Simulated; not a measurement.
CaCu2P2:

```
CELL_PARAMETERS angstrom
-2.00325 2.00325 4.83649
2.00325 -2.00325 4.83649
2.00325 2.00325 -4.83649
ATOMIC_POSITIONS crystal
Cu 0.25000 0.75000 0.50000
Cu 0.75000 0.25000 0.50000
Ca 0.00000 0.00000 0.00000
P 0.38122 0.38122 0.00000
P 0.61878 0.61878 0.00000
```

The cell comes from a database or a generator and needn't be the stable form of this composition.

| Property | Result |
| --- | --- |
| Program | unnamed code |
| Task | relaxation of cell and atoms |
| Functional | r2SCAN |
| Potentials or basis | built-in PAW |
| Cutoff | 500 eV (not typed: the program's choice for these potentials) |
| k mesh | 9 × 9 × 9 |
| Occupations | fermi-dirac, width 0.05 eV |
| Spin | no spin polarisation |
| Hubbard terms | Cu d U = 6 eV |

At the start: volume 15.53 Å³/atom.

Question: Where does the relaxation end?

Answer: It ends after 5 steps and the volume is 15.82 Å³/atom (+1.9 %); space group I4/mmm (No. 139, to 0.05 Å).

Step by step:
| step | energy change (eV) | largest force (eV/Å) | volume (Å³) |
| --- | --- | --- | --- |
| 1 | 0.0000 | 0.5616 | 77.64 |
| 2 | -0.0176 | 0.3090 | 78.45 |
| 3 | -0.0238 | 0.0067 | 79.05 |
| 4 | -0.0238 | 0.0019 | 79.12 |
| 5 | -0.0243 | 0.0019 | 79.12 |

Final structure:
```
Cu Ca P
1.0
    -2.01452    2.01452    4.87372
     2.01452   -2.01452    4.87372
     2.01452    2.01452   -4.87372
Cu Ca P
2 1 2
Cartesian
  2.0145 0.0000 2.4369
  0.0000 2.0145 2.4369
  0.0000 0.0000 0.0000
  0.0000 0.0000 3.7438
  0.0000 0.0000 6.0037
```

Caveat: the plane-wave basis is chosen anew once the cell has moved, so the energies of steps on either side of that aren't comparable; U without spin polarisation on a metal has little footing; the PAW data sets come from PBE, with cores solved anew for the run's functional, which leaves a small shift of forces and pressure; the U is typed as a test and isn't derived for this compound.

Cost: the r2SCAN+U cell relaxation behind this (5 atoms in its input) took 1.7 min (wall time) on 2 threads of Arm Neoverse V1, with a peak memory of 1.1 GiB. The command was `dft run input.yaml --threads 2 --pin off --max-ram 5632MiB --backend cpu --events-out ev --progress --plain --runs-dir out`. The host was shared, so the time is rough. The program was a development build.
